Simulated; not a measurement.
# Te2O: one candidate of a structure search, part 2 of 3

Aim: relax a trial structure of Te2O and see where it ends.

DFT PBE, scalar-relativistic, plane waves, PAW. The steps go on from the part before.

### 4 Coarse relaxation, continued

The end of the coarse run is made exact in the group found at a tolerance of 0.06 Å and reduced to its primitive cell.

Contents of input.yaml:

```yaml
crystal:
  lattice:
    - [6.4518558654, 0.0, 0.0]
    - [0.0, 6.4518558654, 0.0]
    - [0.0, 0.0, 3.2444485117]
  atoms:
    - { symbol: Te, position: [0.7740204038, 0.7740204038, 0.5] }
    - { symbol: Te, position: [0.7259795962, 0.2740204038, 0.0] }
    - { symbol: Te, position: [0.2740204038, 0.7259795962, 0.0] }
    - { symbol: Te, position: [0.2259795962, 0.2259795962, 0.5] }
    - { symbol: O, position: [0.5, 0.5, 0.0] }
    - { symbol: O, position: [0.0, 0.0, 0.5] }
basis:
  ecutwfc: 420
kpoints:
  mp_grid: { grid: [4, 4, 6] }
hamiltonian:
  xc: pbe
scf:
  occupations: { method: gaussian, width: 0.1 }
  lower_state_search: "off"
output:
  forces: true
  stress: true
  eigenvalues: true
relax:
  adjacent_minimum: "off"
  f_tol: 0.04
  max_steps: 70
  cell: { stress_tol: 0.4 }
```

Command:

```
dft run input.yaml --threads 1 --pin off --max-ram 2560MiB --backend cpu --events-out ev --progress --plain --runs-dir out
```

Standard output, shortened:

```text
[...]
relax step  11: F+E_penalty+E_count = -29049.28301568 eV  Δ(F+E_penalty+E_count) = -7.368e-3 eV  max|allowed force component| = 5.758e-3 eV/Å  Δτ_max = 0.0000 Å  P = +0.143 GPa  Ω = 155.341 Å³  stress off target by 1.76e-1 GPa  SCF on the basis re-selected at this cell (its energy is not [...]
SCF converged after 5 iterations
Free energy (F): -29049.283016 eV
[...]
E sigma→0 (E₀):  -29049.275284 eV
[...]
  atoms:
    - { symbol: Te, position: [0.802535769996737, 0.802535769996737, 0.5] }
    - { symbol: Te, position: [0.6974642300032631, 0.302535769996737, 8.354094294092245e-34] }
    - { symbol: Te, position: [0.302535769996737, 0.6974642300032631, 9.096087085743988e-34] }
    - { symbol: Te, position: [0.197464230003263, 0.197464230003263, 0.5] }
    - { symbol: O, position: [0.5, 0.5, 7.656710299073153e-34] }
    - { symbol: O, position: [1.3443600664420884e-19, 3.584960177178961e-19, 0.5] }
```

It took 3.6 min on 1 thread of Intel Xeon at 2.50GHz (Skylake/Cascade Lake), shared host; peak memory 0.48 GiB.

### 5 Final relaxation

The end of the coarse run is made exact in the group found at a tolerance of 0.06 Å and reduced to its primitive cell.

Contents of input.yaml:

```yaml
crystal:
  lattice:
    - [7.2709630968, 0.0, 0.0]
    - [0.0, 7.2709630968, 0.0]
    - [0.0, 0.0, 2.938335584]
  atoms:
    - { symbol: Te, position: [0.80253577, 0.80253577, 0.5] }
    - { symbol: Te, position: [0.69746423, 0.30253577, 0.0] }
    - { symbol: Te, position: [0.30253577, 0.69746423, 0.0] }
    - { symbol: Te, position: [0.19746423, 0.19746423, 0.5] }
    - { symbol: O, position: [0.5, 0.5, 0.0] }
    - { symbol: O, position: [0.0, 0.0, 0.5] }
basis:
  ecutwfc: 420
kpoints:
  mp_grid: { grid: [6, 6, 12] }
hamiltonian:
  xc: pbe
scf:
  occupations: { method: gaussian, width: 0.1 }
output:
  forces: true
  stress: true
  eigenvalues: true
  write_density: true
  write_potential: true
  elf: true
  volumetric_format: npy
relax:
  adjacent_minimum: "off"
  f_tol: 0.01
  max_steps: 80
  cell: { stress_tol: 0.05 }
```

Command:

```
dft run input.yaml --threads 1 --pin off --max-ram 2560MiB --backend cpu --events-out ev --progress --plain --runs-dir out
```

Standard output:

```text
Warning: RAYON_NUM_THREADS=1 ignored (pool sized by the plan → 1); use --threads N
Engine: dft, x86_64-unknown-linux-gnu
Pseudopotentials: kind: paw
Pseudopotential: Te, paw, valence charge 16, recommended cutoff 420 eV (normal), Te.paw
Pseudopotential: O, paw, valence charge 6, recommended cutoff 420 eV (normal), O.paw
Functional definition: PBE
  parameter kappa = 0.804
  parameter beta = 0.06672455060314922
  exchange = pbe_x(kappa = kappa, mu = beta*pi^2/3)
  correlation = pbe_c(beta = beta)
Crystal: 6 atoms, lattice volume = 155.341 Å³
Basis set: ecut = 420 eV, 2993 PW (Γ), exchange–correlation on 100×100×40 points (8 copies of the dense FFT grid, shifted against one another)
Bands: 46, of which v1, the nominal top of the filled ones, is band 38 counted from 1 (37 counted from 0)
Symmetry: 16 space group operations
Space group: P42/mnm (ITA 136), of the structure as read, at distance tolerance 5.4e-5 Å
k-points: 70 of 432
Non-local potential: Te, projectors of the file, l = 0: 2, l = 1: 2, l = 2: 2, l = 3: 2
Non-local potential: O, projectors of the file, l = 0: 2, l = 1: 2, l = 2: 1
PAW form: soft (Blöchl's): semilocal exchange-correlation on the pseudo side does not see the compensation charge
PAW one-centre angular grid: Te, 590 points (default); XC on 64 Gauss nodes
PAW one-centre angular grid: O, 110 points (default); XC on 64 Gauss nodes
Initial density: superposition of atomic densities (neutral atoms: chi_scale 0, normalization atom), corrected by the library's trained network
Initial wavefunctions: pseudopotential atomic-orbital guess
Functional: x = pbe(κ = 0.804, μ = 0.2195149727645171), c = pbe(β = 0.06672455060314922)
SCF iter   1: F=—  HF=-29049.116653 eV  |F-HF|=—  |Δ(HF+E_count)|=         —  Δρ=4.25e-3  dr2=2.74e-2  ethr=1.77e-3  ⟨swp⟩=8.2  Hψ=13836  notcnv=0
preconditioner: auto → LDOS  [metal: Δε(μ)=0.029 eV  Ē_g=8.310 eV  σ=0.100 eV  W_gap=0.16  n_scr=30 (ndim 8)  ℏωp=16.9 eV  f_vac=0.054  D(μ)=4.07/eV (n_scr^D=22)  β→1.0]
SCF iter   2: F=—  HF=-29049.120261 eV  |F-HF|=—  |Δ(HF+E_count)|=   3.61e-3  Δρ=1.24e-3  dr2=2.14e-3  ethr=3.60e-5  ⟨swp⟩=2.8  Hψ=6752  notcnv=0  defer=109
SCF iter   3: F=—  HF=-29049.119816 eV  |F-HF|=—  |Δ(HF+E_count)|=   4.44e-4  Δρ=5.43e-4  dr2=4.07e-4  ethr=2.82e-6  ⟨swp⟩=2.0  Hψ=5762  notcnv=0  defer=109
SCF iter   4: F=—  HF=-29049.119758 eV  |F-HF|=—  |Δ(HF+E_count)|=   5.85e-5  Δρ=2.50e-4  dr2=9.74e-5  ethr=5.36e-7  ⟨swp⟩=2.0  Hψ=5670  notcnv=0  defer=109
SCF iter   5: F=—  HF=-29049.119486 eV  |F-HF|=—  |Δ(HF+E_count)|=   2.72e-4  Δρ=5.17e-5  dr2=4.79e-6  ethr=1.28e-7  ⟨swp⟩=2.0  Hψ=3887  notcnv=0  defer=109
SCF iter   6: F=—  HF=-29049.119485 eV  |F-HF|=—  |Δ(HF+E_count)|=   1.49e-6  Δρ=1.46e-5  dr2=2.34e-7  ethr=6.30e-9  ⟨swp⟩=2.0  Hψ=5762  notcnv=0  defer=109
SCF iter   7: F=-29049.119485 eV  HF=-29049.119485 eV  |F-HF|=2.94e-8  |Δ(HF+E_count)|=   2.15e-7  Δρ=4.58e-6  dr2=3.72e-8  ethr=1.32e-10  ⟨swp⟩=15.5  Hψ=24969  notcnv=0
SCF 1 converged in 7 iterations: F = -29049.119485 eV  dr2 = 3.72e-8
relax step   1: F+E_penalty+E_count = -29049.11948469 eV  Δ(F+E_penalty+E_count) = +0.000e0 eV  max|allowed force component| = 9.566e-2 eV/Å  Δτ_max = 0.0000 Å  P = +0.890 GPa  Ω = 155.341 Å³  (7 SCF iters, dr2 threshold 1.00e-7 eV, accepted)
Crystal: 6 atoms, lattice volume = 160.966 Å³
Basis set: ecut = 420 eV, 3091 PW (Γ), exchange–correlation on 100×100×40 points (8 copies of the dense FFT grid, shifted against one another)
Initial density: handed on by an earlier stage of this run
Initial wavefunctions: those handed on with the density
iter 1 solved again at ethr=2.43e-5 eV; its pass at ethr=3.10e-3 eV (dr2=1.85e-2 eV) is discarded
SCF iter   1: F=—  HF=-29049.165682 eV  |F-HF|=—  |Δ(HF+E_count)|=         —  Δρ=3.53e-3  dr2=1.85e-2  ethr=2.43e-5  ⟨swp⟩=1.3  Hψ=17718  notcnv=0
preconditioner: auto → LDOS  [metal: Δε(μ)=0.011 eV  Ē_g=8.106 eV  σ=0.100 eV  W_gap=0.06  n_scr=38 (ndim 8)  ℏωp=16.6 eV  f_vac=0.047  D(μ)=3.76/eV (n_scr^D=22)  β→1.0]
SCF iter   2: F=—  HF=-29049.163725 eV  |F-HF|=—  |Δ(HF+E_count)|=   1.96e-3  Δρ=1.23e-3  dr2=1.21e-3  ethr=2.43e-5  ⟨swp⟩=2.0  Hψ=4437  notcnv=0
SCF iter   3: F=—  HF=-29049.163577 eV  |F-HF|=—  |Δ(HF+E_count)|=   1.49e-4  Δρ=4.26e-4  dr2=2.62e-4  ethr=1.59e-6  ⟨swp⟩=3.0  Hψ=5991  notcnv=0
SCF iter   4: F=—  HF=-29049.163454 eV  |F-HF|=—  |Δ(HF+E_count)|=   1.23e-4  Δρ=1.67e-4  dr2=5.33e-5  ethr=3.45e-7  ⟨swp⟩=2.0  Hψ=5726  notcnv=0
SCF iter   5: F=—  HF=-29049.163442 eV  |F-HF|=—  |Δ(HF+E_count)|=   1.16e-5  Δρ=2.55e-5  dr2=1.06e-6  ethr=7.01e-8  ⟨swp⟩=2.0  Hψ=5853  notcnv=0
SCF iter   6: F=-29049.163443 eV  HF=-29049.163443 eV  |F-HF|=1.05e-8  |Δ(HF+E_count)|=   1.14e-7  Δρ=4.64e-6  dr2=3.45e-8  ethr=7.89e-10  ⟨swp⟩=11.8  Hψ=23112  notcnv=0
SCF 2 converged in 6 iterations: F = -29049.163443 eV  dr2 = 3.45e-8
relax step   2: F+E_penalty+E_count = -29049.16344260 eV  Δ(F+E_penalty+E_count) = -4.396e-2 eV  max|allowed force component| = 8.157e-2 eV/Å  Δτ_max = 0.0043 Å  P = -1.534 GPa  Ω = 160.966 Å³  energy of the carried Pulay correction = -5.961e-3 eV  (6 SCF iters, dr2 threshold 6.00e-7 eV, accepted)
Crystal: 6 atoms, lattice volume = 155.957 Å³
Basis set: ecut = 420 eV, 3023 PW (Γ), exchange–correlation on 100×100×40 points (8 copies of the dense FFT grid, shifted against one another)
iter 1 solved again at ethr=5.91e-6 eV; its pass at ethr=3.10e-3 eV (dr2=4.50e-3 eV) is discarded
SCF iter   1: F=—  HF=-29049.200547 eV  |F-HF|=—  |Δ(HF+E_count)|=         —  Δρ=1.42e-3  dr2=4.57e-3  ethr=5.91e-6  ⟨swp⟩=2.0  Hψ=16234  notcnv=0
preconditioner: auto → LDOS  [metal: Δε(μ)=0.018 eV  Ē_g=8.209 eV  σ=0.100 eV  W_gap=0.10  n_scr=38 (ndim 8)  ℏωp=16.8 eV  f_vac=0.040  D(μ)=3.66/eV (n_scr^D=20)  β→1.0]
SCF iter   2: F=—  HF=-29049.200375 eV  |F-HF|=—  |Δ(HF+E_count)|=   1.72e-4  Δρ=1.15e-3  dr2=2.23e-3  ethr=5.91e-6  ⟨swp⟩=2.0  Hψ=5887  notcnv=0
SCF iter   3: F=—  HF=-29049.199601 eV  |F-HF|=—  |Δ(HF+E_count)|=   7.74e-4  Δρ=2.39e-4  dr2=1.34e-4  ethr=2.93e-6  ⟨swp⟩=2.0  Hψ=5886  notcnv=0
SCF iter   4: F=—  HF=-29049.199386 eV  |F-HF|=—  |Δ(HF+E_count)|=   2.15e-4  Δρ=5.49e-5  dr2=7.17e-6  ethr=1.76e-7  ⟨swp⟩=2.1  Hψ=5877  notcnv=0
SCF iter   5: F=-29049.199387 eV  HF=-29049.199387 eV  |F-HF|=1.94e-8  |Δ(HF+E_count)|=   4.27e-7  Δρ=8.13e-6  dr2=5.85e-8  ethr=7.89e-10  ⟨swp⟩=10.1  Hψ=24417  notcnv=0
SCF 3 converged in 5 iterations: F = -29049.199387 eV  dr2 = 5.85e-8
relax step   3: F+E_penalty+E_count = -29049.19938671 eV  Δ(F+E_penalty+E_count) = -3.594e-2 eV  max|allowed force component| = 3.771e-3 eV/Å  Δτ_max = 0.0120 Å  P = -0.256 GPa  Ω = 155.957 Å³  energy of the carried Pulay correction = -6.639e-4 eV  (5 SCF iters, dr2 threshold 6.00e-7 eV, accepted)
[... 10 lines left out ...]
relax step   4: F+E_penalty+E_count = -29049.20355820 eV  Δ(F+E_penalty+E_count) = -4.171e-3 eV  max|allowed force component| = 2.756e-2 eV/Å  Δτ_max = 0.0116 Å  P = +0.101 GPa  Ω = 153.796 Å³  energy of the carried Pulay correction = +1.675e-3 eV  (5 SCF iters, dr2 threshold 3.98e-7 eV, accepted)
[... 10 lines left out ...]
relax step   5: F+E_penalty+E_count = -29049.20528884 eV  Δ(F+E_penalty+E_count) = -1.731e-3 eV  max|allowed force component| = 3.938e-4 eV/Å  Δτ_max = 0.0123 Å  P = -0.004 GPa  Ω = 152.792 Å³  energy of the carried Pulay correction = +2.773e-3 eV  (5 SCF iters, dr2 threshold 4.75e-8 eV, accepted)
[... 11 lines left out ...]
relax step   6: F+E_penalty+E_count = -29049.20582816 eV  Δ(F+E_penalty+E_count) = -5.393e-4 eV  max|allowed force component| = 8.503e-4 eV/Å  Δτ_max = 0.0000 Å  P = -0.002 GPa  Ω = 152.792 Å³  stress off target by 1.28e-1 GPa  SCF on the basis re-selected at this cell (its energy is not comparable with the rows above)  (6 SCF iters)
[... 10 lines left out ...]
relax step   7: F+E_penalty+E_count = -29049.20691270 eV  Δ(F+E_penalty+E_count) = -1.085e-3 eV  max|allowed force component| = 1.725e-3 eV/Å  Δτ_max = 0.0076 Å  P = +0.005 GPa  Ω = 152.011 Å³  energy of the carried Pulay correction = +7.733e-4 eV  (5 SCF iters, dr2 threshold 4.10e-8 eV, accepted)
iter 1 solved again at ethr=2.29e-7 eV; its pass at ethr=3.10e-3 eV (dr2=1.74e-4 eV) is discarded
SCF iter   1: F=—  HF=-29049.206134 eV  |F-HF|=—  |Δ(HF+E_count)|=         —  Δρ=2.28e-5  dr2=1.20e-7  ethr=2.29e-7  ⟨swp⟩=3.5  Hψ=21354  notcnv=0
eigensolver tolerance schedule: the retry pair's looser diagonalisation over-reported the residual by 1444.87 of it (diagonalisation noise at 0.12 of the residual, at the tolerance the schedule requests for it); recorded, not acted on — ethr = c·dr2/N_el stays at c = 1.0e-1
preconditioner: auto → LDOS  [metal: Δε(μ)=0.020 eV  Ē_g=8.246 eV  σ=0.100 eV  W_gap=0.11  n_scr=38 (ndim 8)  ℏωp=17.0 eV  f_vac=0.034  D(μ)=3.79/eV (n_scr^D=22)  β→1.0]
SCF iter   2: F=—  HF=-29049.206141 eV  |F-HF|=—  |Δ(HF+E_count)|=   6.95e-6  Δρ=8.38e-6  dr2=6.89e-8  ethr=1.58e-10  ⟨swp⟩=3.0  Hψ=6970  notcnv=0
SCF iter   3: F=—  HF=-29049.206141 eV  |F-HF|=—  |Δ(HF+E_count)|=   1.69e-8  Δρ=1.30e-6  dr2=1.41e-9  ethr=9.07e-11  ⟨swp⟩=2.0  Hψ=4411  notcnv=0
SCF iter   4: F=—  HF=-29049.206141 eV  |F-HF|=—  |Δ(HF+E_count)|=  7.75e-10  Δρ=3.67e-7  dr2=2.77e-10  ethr=1.86e-12  ⟨swp⟩=2.3  Hψ=5081  notcnv=0
SCF iter   5: F=-29049.206141 eV  HF=-29049.206141 eV  |F-HF|=1.09e-11  |Δ(HF+E_count)|=  5.46e-11  Δρ=1.45e-7  dr2=2.86e-11  ethr=1.00e-12  ⟨swp⟩=9.0  Hψ=16297  notcnv=0
SCF 8 converged in 5 iterations: F = -29049.206141 eV  dr2 = 2.86e-11
relax step   8: F+E_penalty+E_count = -29049.20614091 eV  Δ(F+E_penalty+E_count) = +7.718e-4 eV  max|allowed force component| = 1.804e-3 eV/Å  Δτ_max = 0.0000 Å  P = -0.003 GPa  Ω = 152.011 Å³  stress off target by 1.37e-2 GPa  SCF on the basis re-selected at this cell (its energy is not comparable with the rows above)  (5 SCF iters)
basis re-selected at this cell: Δ(F+E_penalty+E_count) = +7.718e-4 eV, ΔP = -0.008 GPa vs the last step (what re-selecting the basis moved, of the pressure what is left beyond the Pulay correction that the steps carried, after the strain that the cell walked since its last selection, with what the two solves' SCF thresholds leave and, on support functions, any second-order correction that the steps lacked; it is no measure of the basis error at this ecutwfc). This SCF's stress stands 1.37e-2 GPa from its target on what of the cell is left free (relax.cell.stress_tol is 5.00e-2 GPa) and its largest allowed force component is 1.80e-3 eV/Å (relax.f_tol is 1.00e-2 eV/Å): within both
SCF converged after 5 iterations
Free energy (F): -29049.206141 eV
Harris-Foulkes:  -29049.206141 eV  (|F-HF|=1.09e-11)
Internal energy: -29049.187194 eV  (E = F + TS)
E sigma→0 (E₀):  -29049.196668 eV
Entropy (-TS):   -0.018947 eV (-3.158 meV/atom)
Fermi energy:    8.338956 eV
--- Per-component energies (eV) ---
  E_band       = -1114.177924
  E_kinetic    = 1067.278550
  E_local      = -6034.227619  (includes V_loc(G=0)·N_el)
  E_nonlocal   = -1145.687495
  E_hartree    = 3593.726319
  E_xc         = -640.897787
  E_vxc        = -599.611381  (∫ρ·V_xc dr)
  E_paw        = -18964.230125  (= ΣΔE_a)
  E_vpaw       = -1589.386466  (= ΣTr[D̂ρ^β])
  E_aug_tail   = 0.003879  (compensation charges beyond the density's cutoff)
  E_ewald      = -6925.152915
  E_smearing   = -0.018947  (= −TS)
  E_closure    = 0.000000  (closes the sum)
  Σ components = -29049.206141   (vs F -29049.206141, Δ=0.00e0)
--- Forces (eV/Å), atoms counted from 1 ---
  atom   1  Te    -0.00180374    -0.00180374     0.00000000
  atom   2  Te     0.00180374    -0.00180374     0.00000000
  atom   3  Te    -0.00180374     0.00180374     0.00000000
  atom   4  Te     0.00180374     0.00180374     0.00000000
  atom   5  O      0.00000000    -0.00000000     0.00000000
  atom   6  O      0.00000000     0.00000000     0.00000000
  max |Σ_I F_I| component: 6.51e-19 eV/Å
--- Stress (GPa, compression-positive) ---
       -0.011245       0.000000       0.000000
        0.000000      -0.011245       0.000000
        0.000000       0.000000       0.013694
  P = ⅓ Tr σ = -0.0029 GPa (-0.029 kbar)
--- Band table (eV; the first three rows and the last of 70) ---
  k-point 0: bands = ["-29.4382", "-29.4365", "-29.4305", "-29.4305", "-29.3526", "-29.3503", "-29.3503", "-29.3498", "-29.2472", "-29.2441", "-29.2441", "-29.2390", "-29.1397", "-29.1387", "-29.1381", "-29.1381", "-29.1134", "-29.1121", "-29.1121", "-29.1108", "-11.0438", "-10.9474", "-4.5904", "-4.5904", "-3.3732", "-2.4714", "1.6175", "1.6175", "3.8093", "4.2936", "4.2936", "5.6688", "5.7932", "6.3546", "7.2351", "7.2351", "8.1446", "9.2513", "11.3818", "11.3818", "11.9526", "11.9526", "12.1758", "12.5019", "12.9804", "14.6783"]
  k-point 1: bands = ["-29.4342", "-29.4325", "-29.4264", "-29.4264", "-29.3545", "-29.3523", "-29.3523", "-29.3519", "-29.2469", "-29.2440", "-29.2440", "-29.2390", "-29.1364", "-29.1355", "-29.1349", "-29.1349", "-29.1153", "-29.1141", "-29.1141", "-29.1128", "-11.0180", "-10.9255", "-4.5003", "-4.5003", "-3.2851", "-2.3761", "1.6754", "1.6754", "3.9188", "4.3211", "4.3211", "5.3309", "5.6369", "6.6325", "7.2954", "7.2954", "8.2110", "9.3376", "10.6495", "10.6495", "11.1360", "11.8661", "11.8661", "12.0315", "12.6035", "14.7706"]
  k-point 2: bands = ["-29.4235", "-29.4219", "-29.4156", "-29.4156", "-29.3597", "-29.3577", "-29.3577", "-29.3574", "-29.2460", "-29.2435", "-29.2435", "-29.2389", "-29.1270", "-29.1262", "-29.1258", "-29.1258", "-29.1206", "-29.1194", "-29.1194", "-29.1183", "-10.9463", "-10.8651", "-4.2369", "-4.2369", "-3.0216", "-2.0943", "1.8401", "1.8401", "4.2437", "4.3938", "4.3938", "4.6906", "5.2165", "7.1096", "7.4493", "7.4493", "8.3815", "8.9609", "8.9609", "9.3746", "9.5719", "10.2117", "11.9482", "11.9482", "12.9006", "15.0250"]
  k-point 69: bands = ["-29.3859", "-29.3859", "-29.3801", "-29.3801", "-29.3796", "-29.3796", "-29.3776", "-29.3776", "-29.2415", "-29.2415", "-29.2407", "-29.2407", "-29.1416", "-29.1416", "-29.1414", "-29.1414", "-29.0820", "-29.0820", "-29.0818", "-29.0818", "-10.6207", "-10.6207", "-2.7039", "-2.7039", "-0.6104", "-0.6104", "2.2724", "2.2724", "2.9165", "2.9165", "3.1415", "3.1415", "4.9745", "4.9745", "5.6870", "5.6870", "7.9438", "7.9438", "8.6185", "8.6185", "9.9970", "9.9970", "12.1436", "12.1436", "13.2429", "13.2429"]
--- Relaxed structure (6 steps of the walk, 6 accepted, 2 SCFs on fresh bases) ---
  F+E_penalty+E_count = -29049.20614091 eV   max|allowed force component| = 1.804e-3 eV/Å   (the final SCF, on the basis selected at the relaxed cell)
  cell:  # Å, volume = 152.0108 Å³
    - [7.082335684376898, 1.0419910585481918e-33, 0.0]
    - [1.0419910585481918e-33, 7.082335684376898, 0.0]
    - [0.0, 0.0, 3.0305502352335916]
  atoms:
    - { symbol: Te, position: [0.7978892598354247, 0.7978892598354247, 0.5] }
    - { symbol: Te, position: [0.7021107401645752, 0.2978892598354246, 0.0] }
    - { symbol: Te, position: [0.2978892598354246, 0.7021107401645752, 0.0] }
    - { symbol: Te, position: [0.20211074016457536, 0.20211074016457536, 0.5] }
    - { symbol: O, position: [0.5, 0.5, 0.0] }
    - { symbol: O, position: [9.940931327815192e-21, 5.964558796688903e-20, 0.5] }
```

Run time: 7.8 min. Hardware: 1 thread of Intel Xeon at 2.50GHz (Skylake/Cascade Lake), shared host; peak memory 0.66 GiB.

Relaxation path:

| step | energy from step 1 (eV/cell) | largest force component (eV/Å) | pressure (GPa) | volume (Å³) |
| --- | --- | --- | --- | --- |
| 1 | 0.0000 | 0.0957 | 0.89 | 155.34 |
| 2 | -0.0440 | 0.0816 | -1.53 | 160.97 |
| 3 | -0.0799 | 0.0038 | -0.26 | 155.96 |
| 4 | -0.0841 | 0.0276 | 0.10 | 153.80 |
| 5 | -0.0858 | 0.0004 | 0.00 | 152.79 |
| 6 | -0.0863 | 0.0008 | 0.00 | 152.79 |
| 7 | -0.0874 | 0.0017 | 0.00 | 152.01 |
| 8 | -0.0867 | 0.0018 | 0.00 | 152.01 |

Step 1 is the start. Steps 6, 8 each repeat the geometry before them on a plane-wave basis chosen anew, so the energy can jump there without any move.

|  | before | after | change |
| --- | --- | --- | --- |
| a (Å) | 7.271 | 7.082 | -2.6 % |
| b (Å) | 7.271 | 7.082 | -2.6 % |
| c (Å) | 2.938 | 3.031 | +3.1 % |
| volume (Å³/atom) | 25.89 | 25.34 | -2.1 % |
| shortest distance (Å) | 2.030 | 2.024 | -0.3 % |
| space group (0.01 Å) | P4_2/mnm | P4_2/mnm | same |

Forces and stress were held to the start's 16 operations: a distortion of lower symmetry was not tested.

Density in a lattice plane of the grid's cell (edges 7.08 and 7.08 Å, at 0.000 of the third edge), which holds Te and O.

Ten even steps from '0' (0.02 e/Å³) to '9' (16.41 e/Å³):
```
000000000000000000000000
000000000000000000000000
000000000000000000000000
000000011000000000000000
000001465200000000000000
000002698300000000000000
000001354100000000000000
000000010000000000000000
000000000001220000000000
000000000013431000000000
000000000002210000000000
000000000000000001000000
000000000000000145310000
000000000000000389620000
000000000000000256410000
000000000000000011000000
000000000000000000000000
000000000000000000000000
000000000000000000000000
000000000000000000000000
```
Columns run along the first of these edges and rows up along the second, over one cell in 24 and 20 even steps from the bottom left corner. Atoms in the plane (fractional): Te at (0.70, 0.30), Te at (0.30, 0.70), O at (0.50, 0.50).

ELF in the same plane.

Values, 12 rows by 12 columns:
```
0.03 0.02 0.07 0.35 0.58 0.51 0.09 0.05 0.20 0.32 0.22 0.05
0.04 0.07 0.46 0.53 0.60 0.79 0.40 0.08 0.28 0.48 0.47 0.22
0.08 0.35 0.53 0.11 0.05 0.53 0.45 0.06 0.18 0.41 0.48 0.32
0.07 0.58 0.60 0.05 0.02 0.33 0.26 0.11 0.05 0.18 0.28 0.20
0.04 0.51 0.79 0.53 0.33 0.53 0.79 0.77 0.11 0.06 0.08 0.05
0.02 0.09 0.40 0.45 0.26 0.79 0.25 0.79 0.26 0.45 0.40 0.09
0.04 0.05 0.08 0.06 0.11 0.77 0.79 0.53 0.33 0.53 0.79 0.51
0.07 0.20 0.28 0.18 0.05 0.11 0.26 0.33 0.02 0.05 0.60 0.58
0.08 0.32 0.48 0.41 0.18 0.06 0.45 0.53 0.05 0.11 0.53 0.35
0.04 0.22 0.47 0.48 0.28 0.08 0.40 0.79 0.60 0.53 0.46 0.07
0.03 0.05 0.22 0.32 0.20 0.05 0.09 0.51 0.58 0.35 0.07 0.02
0.03 0.03 0.04 0.08 0.07 0.04 0.02 0.04 0.07 0.08 0.04 0.03
```
Columns run along the first of these edges and rows up along the second, over one cell in 12 and 12 even steps from the bottom left corner. Atoms in the plane (fractional): Te at (0.70, 0.30), Te at (0.30, 0.70), O at (0.50, 0.50).

Both are smooth fields of the valence electrons: close to the nuclei they are not physical.

Maxima of ELF outside the ion cores: 0.86 beside O, off the lines to its neighbours, 0.6 Å from O; 0.81 beside Te, off the lines to its neighbours, 1.4 Å from Te.

[end of part 2 of 3]
